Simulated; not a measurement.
**ZnS: rattled cells**

This session takes ZnS and sets out to see what random moves of the atoms cost.

Method: DFT PBE, scalar-relativistic, plane waves, PAW.

## (1) The starting structure

The structure is cubic, space group F-43m (No. 216). Conventional cell: a = 5.409 Å, b = 5.409 Å, c = 5.409 Å, α = 90.00°, β = 90.00°, γ = 90.00°. Zn (site symmetry -43m) is surrounded by 4 S at 2.34 Å. S (site symmetry -43m) has 4 Zn at 2.34 Å as nearest neighbours.

Coordinates:

```cif
data_structure
_symmetry_space_group_name_H-M 'P 1'
_symmetry_Int_Tables_number 1
_cell_length_a 5.4093
_cell_length_b 5.4093
_cell_length_c 5.4093
_cell_angle_alpha 90.000
_cell_angle_beta 90.000
_cell_angle_gamma 90.000
_cell_volume 158.28
loop_
_atom_site_label
_atom_site_type_symbol
_atom_site_fract_x
_atom_site_fract_y
_atom_site_fract_z
_atom_site_occupancy
Zn1 Zn 0.00000 0.50000 0.50000 1
Zn2 Zn 0.50000 0.00000 0.50000 1
Zn3 Zn 0.50000 0.50000 0.00000 1
Zn4 Zn 0.00000 0.00000 0.00000 1
S1 S 0.75000 0.75000 0.75000 1
S2 S 0.25000 0.25000 0.75000 1
S3 S 0.25000 0.75000 0.25000 1
S4 S 0.75000 0.25000 0.25000 1
```

The cell is taken as given, not relaxed at this level.

## (2) The undisturbed cell

File input.yaml:

```yaml
crystal:
  lattice:
    - [5.4093, 0.0, 0.0]
    - [0.0, -5.4093, 0.0]
    - [0.0, 0.0, -5.4093]
  atoms:
    - { symbol: Zn, position: [0.0, 0.5, 0.5] }
    - { symbol: Zn, position: [0.5, 0.0, 0.5] }
    - { symbol: Zn, position: [0.5, 0.5, 0.0] }
    - { symbol: Zn, position: [0.0, 0.0, 0.0] }
    - { symbol: S, position: [0.75, 0.75, 0.75] }
    - { symbol: S, position: [0.25, 0.25, 0.75] }
    - { symbol: S, position: [0.25, 0.75, 0.25] }
    - { symbol: S, position: [0.75, 0.25, 0.25] }
basis:
  ecutwfc: 420
kpoints:
  mp_grid: { grid: [6, 6, 6] }
hamiltonian:
  xc: pbe
scf:
  occupations: { method: gaussian, width: 0.05 }
output:
  forces: true
  stress: true
  eigenvalues: true
  write_density: true
  write_potential: true
  elf: true
  volumetric_format: npy
```

Command:

```
dft run input.yaml --threads 1 --pin off --max-ram 2560MiB --backend cpu --events-out ev --progress --plain --runs-dir out
```

Log, cut to the lines that bear on the results:

```text
Warning: RAYON_NUM_THREADS=1 ignored (pool sized by the plan → 1); use --threads N
[...]
Pseudopotentials: kind: paw
Pseudopotential: Zn, paw, valence charge 12, recommended cutoff 420 eV (normal), Zn.paw
Pseudopotential: S, paw, valence charge 6, recommended cutoff 420 eV (normal), S.paw
Functional definition: PBE
[...]
Crystal: 8 atoms, lattice volume = 158.279 Å³
Basis set: ecut = 420 eV, 3071 PW (Γ), exchange–correlation on 80×80×80 points (8 copies of the dense FFT grid, shifted against one another)
Bands: 44, of which v1, the nominal top of the filled ones, is band 36 counted from 1 (35 counted from 0)
Symmetry: 96 space group operations
Space group: F-43m (ITA 216), of the structure as read, at distance tolerance 5.4e-5 Å
k-points: 20 of 216 (time reversal used)
[...]
SCF iter   1: F=—  HF=-16890.923385 eV  |F-HF|=—  |Δ(HF+E_count)|=         —  Δρ=6.68e-4  dr2=9.90e-4  ethr=1.77e-3  ⟨swp⟩=9.1  Hψ=3873  notcnv=0
[...]
SCF iter   7: F=-16890.925032 eV  HF=-16890.925032 eV  |F-HF|=8.07e-9  |Δ(HF+E_count)|=   2.45e-7  Δρ=2.64e-6  dr2=1.08e-8  ethr=1.39e-10  ⟨swp⟩=11.5  Hψ=6058  notcnv=0
[...]
SCF converged after 7 iterations
Free energy (F): -16890.925032 eV
[...]
E sigma→0 (E₀):  -16890.925032 eV
Fermi energy:    6.797410 eV
[...]
--- Forces (eV/Å), atoms counted from 1 ---
  atom   1  Zn     0.00000000    -0.00000000    -0.00000000
  atom   2  Zn     0.00000000     0.00000000    -0.00000000
  atom   3  Zn     0.00000000     0.00000000    -0.00000000
  atom   4  Zn     0.00000000     0.00000000    -0.00000000
  atom   5  S     -0.00000000    -0.00000000    -0.00000000
  atom   6  S     -0.00000000    -0.00000000     0.00000000
  atom   7  S     -0.00000000    -0.00000000    -0.00000000
  atom   8  S     -0.00000000    -0.00000000     0.00000000
[...]
--- Stress (GPa, compression-positive) ---
        1.374014      -0.000000       0.000000
       -0.000000       1.374014      -0.000000
       -0.000000      -0.000000       1.374014
  P = ⅓ Tr σ = 1.3740 GPa (13.740 kbar)
--- Band table (eV; the first three rows and the last of 20) ---
[...]
```

Wall time 7.2 s (1 thread of Intel Xeon 6975P-C (Granite Rapids), shared host); peak memory 0.46 GiB.

Density in a lattice plane of the grid's cell (edges 5.41 and 5.41 Å, at 0.000 of the third edge), which holds Zn.

Ten even steps from ' ' (0.00 e/Å³) to '@' (45.97 e/Å³):
```
==::                                          ::
                                                
                                                
                                                
                                                
                                                
                                                
                                                
                      ::==::                    
                    ..++@@++..                  
                      ::==::                    
                                                
                                                
                                                
                                                
                                                
                                                
                                                
==::                                          ::
@@++..                                      ..++
```
Columns run along the first of these edges and rows up along the second, over one cell in 24 and 20 even steps from the bottom left corner. Atoms in the plane (fractional): Zn at (0.50, 0.50), Zn at (0.00, 0.00).

ELF in the same plane.

Values, 12 rows by 12 columns:
```
0.02 0.10 0.18 0.22 0.13 0.04 0.02 0.04 0.13 0.22 0.18 0.10
0.16 0.18 0.30 0.44 0.34 0.13 0.05 0.13 0.34 0.44 0.30 0.18
0.14 0.22 0.44 0.56 0.44 0.22 0.14 0.22 0.44 0.56 0.44 0.22
0.05 0.13 0.34 0.44 0.30 0.18 0.16 0.18 0.30 0.44 0.34 0.13
0.02 0.04 0.13 0.22 0.18 0.10 0.02 0.10 0.18 0.22 0.13 0.04
0.01 0.02 0.05 0.14 0.16 0.02 0.00 0.02 0.16 0.14 0.05 0.02
0.02 0.04 0.13 0.22 0.18 0.10 0.02 0.10 0.18 0.22 0.13 0.04
0.05 0.13 0.34 0.44 0.30 0.18 0.16 0.18 0.30 0.44 0.34 0.13
0.14 0.22 0.44 0.56 0.44 0.22 0.14 0.22 0.44 0.56 0.44 0.22
0.16 0.18 0.30 0.44 0.34 0.13 0.05 0.13 0.34 0.44 0.30 0.18
0.02 0.10 0.18 0.22 0.13 0.04 0.02 0.04 0.13 0.22 0.18 0.10
0.00 0.02 0.16 0.14 0.05 0.02 0.01 0.02 0.05 0.14 0.16 0.02
```
Columns run along the first of these edges and rows up along the second, over one cell in 12 and 12 even steps from the bottom left corner. Atoms in the plane (fractional): Zn at (0.50, 0.50), Zn at (0.00, 0.00).

Both are smooth fields of the valence electrons: close to the nuclei they are not physical.

Maxima of ELF outside the ion cores: 0.89 on the S–Zn line, 0.8 Å from S.

The cell is repeated 4 times, 8 atoms in all. The reference gives a free energy of -16890.9250 eV, pressure 1.37 GPa, largest force 0.000 eV/Å and gap on the mesh 2.10 eV.

## (3) The scan: rattled cells

All atoms are moved at random with no net shift, in some cells together with a random strain.

## (4) Point rms move = 0.035 Å

File input.yaml:

```yaml
crystal:
  lattice:
    - [5.4696472532, -0.0334269573, -0.1887964934]
    - [0.0334269573, -5.2800043345, 0.0238141133]
    - [0.1887964934, 0.0238141133, -5.579629663]
  atoms:
    - { symbol: Zn, position: [0.0049391549, 0.4947197873, 0.4978820012] }
    - { symbol: Zn, position: [0.501746802, 0.0008373982, 0.4956707242] }
    - { symbol: Zn, position: [0.506452098, 0.5022641241, 0.0020639083] }
    - { symbol: Zn, position: [-0.004545503, -0.0007934368, 0.0057248979] }
    - { symbol: S, position: [0.7506145163, 0.7584682188, 0.7499284063] }
    - { symbol: S, position: [0.2495135618, 0.2491477712, 0.7474883683] }
    - { symbol: S, position: [0.248125902, 0.7477047196, 0.2490917406] }
    - { symbol: S, position: [0.743153468, 0.2476514177, 0.2521499533] }
basis:
  ecutwfc: 420
kpoints:
  mp_grid: { grid: [6, 6, 6] }
hamiltonian:
  xc: pbe
scf:
  occupations: { method: gaussian, width: 0.05 }
output:
  forces: true
  stress: true
  eigenvalues: true
```

Command:

```
dft run input.yaml --threads 1 --pin off --max-ram 2560MiB --backend cpu --events-out ev --progress --plain --runs-dir out
```

Log, cut to the lines that bear on the results:

```text
Warning: RAYON_NUM_THREADS=1 ignored (pool sized by the plan → 1); use --threads N
[...]
[... 4 set-up lines as earlier in the session ...]
[...]
Crystal: 8 atoms, lattice volume = 160.941 Å³
Basis set: ecut = 420 eV, 3145 PW (Γ), exchange–correlation on 80×72×80 points (8 copies of the dense FFT grid, shifted against one another)
Bands: 44, of which v1, the nominal top of the filled ones, is band 36 counted from 1 (35 counted from 0)
Symmetry: 1 space group operations
Space group: P1 (ITA 1), of the structure as read, at distance tolerance 5.4e-5 Å
k-points: 112 of 216 (time reversal used)
[...]
SCF iter   7: F=-16890.725645 eV  HF=-16890.725645 eV  |F-HF|=1.07e-7  |Δ(HF+E_count)|=   3.03e-7  Δρ=8.47e-6  dr2=7.09e-8  ethr=1.39e-10  ⟨swp⟩=7.0  Hψ=20066  notcnv=0
[...]
SCF converged after 7 iterations
Free energy (F): -16890.725645 eV
[...]
E sigma→0 (E₀):  -16890.725645 eV
Fermi energy:    6.569851 eV
[...]
--- Forces (eV/Å), atoms counted from 1 ---
  atom   1  Zn    -0.16646766     0.16112107    -0.15320200
  atom   2  Zn    -0.21953060     0.49260814    -0.18612830
  atom   3  Zn    -0.07504333     0.28701031     0.30428640
  atom   4  Zn     0.27146532     0.24292044     0.29509264
  atom   5  S      0.01678021     0.09714034     0.06234443
  atom   6  S     -0.07931294    -0.28452208    -0.32348897
  atom   7  S     -0.02135662    -0.39237754    -0.05376793
  atom   8  S      0.27346218    -0.60390004     0.05486330
[...]
--- Stress (GPa, compression-positive) ---
        0.509561       0.775815       4.130496
        0.775815       1.572746       0.232979
        4.130496       0.232979      -0.416369
  P = ⅓ Tr σ = 0.5553 GPa (5.553 kbar)
--- Band table (eV; the first three rows and the last of 112) ---
[...]
```

Run time: 32 s. Hardware: 1 thread of Intel Xeon 6975P-C (Granite Rapids), shared host; peak memory 0.8 GiB.

## (5) rms move = 0.466 Å

File input.yaml:

```yaml
crystal:
  lattice:
    - [5.6446383698, 0.1761265499, 0.1394847734]
    - [-0.1761265499, -5.8844658966, -0.0625227605]
    - [-0.1394847734, -0.0625227605, -5.9841061124]
  atoms:
    - { symbol: Zn, position: [0.0245618111, 0.4937044554, 0.3970101895] }
    - { symbol: Zn, position: [0.4116400754, -0.0085196489, 0.5311310286] }
    - { symbol: Zn, position: [0.4754053512, 0.5942747346, 0.0182286901] }
    - { symbol: Zn, position: [0.0357009352, 0.0055203131, -0.0049783058] }
    - { symbol: S, position: [0.7413041766, 0.657607207, 0.7297679508] }
    - { symbol: S, position: [0.3365517926, 0.194072265, 0.7648224852] }
    - { symbol: S, position: [0.2419079867, 0.7746541542, 0.3255364256] }
    - { symbol: S, position: [0.7329278711, 0.2886865196, 0.2384815361] }
basis:
  ecutwfc: 420
kpoints:
  mp_grid: { grid: [6, 6, 6] }
hamiltonian:
  xc: pbe
scf:
  occupations: { method: gaussian, width: 0.05 }
output:
  forces: true
  stress: true
  eigenvalues: true
```

Command:

```
dft run input.yaml --threads 1 --pin off --max-ram 2560MiB --backend cpu --events-out ev --progress --plain --runs-dir out
```

Log, cut to the lines that bear on the results:

```text
[...]
SCF converged after 9 iterations
Free energy (F): -16884.980977 eV
[...]
E sigma→0 (E₀):  -16884.980977 eV
Fermi energy:    4.011772 eV
[...]
--- Forces (eV/Å), atoms counted from 1 ---
  atom   1  Zn    -1.90605930     1.76798106    -1.33515522
  atom   2  Zn     3.88108357     0.40913438     0.40440080
  atom   3  Zn     1.26284767     0.57405873     0.12351949
  atom   4  Zn    -0.50914041     0.06785464     0.62479753
  atom   5  S     -0.05904137    -1.59769224    -0.95479476
  atom   6  S     -2.34525448    -3.34066824    -4.25257749
  atom   7  S     -0.28120088     1.15828807     5.02763877
  atom   8  S     -0.04325613     0.96101222     0.36215458
[...]
--- Stress (GPa, compression-positive) ---
       -2.946311      -4.751107      -2.640854
       -4.751108       3.728842       5.196900
       -2.640853       5.196900       1.117517
  P = ⅓ Tr σ = 0.6333 GPa (6.333 kbar)
--- Band table (eV; the first three rows and the last of 112) ---
[...]
```

Run time: 43 s. Hardware: 1 thread of Intel Xeon 6975P-C (Granite Rapids), shared host; peak memory 0.91 GiB.

(Continued in part 2 of 2.)
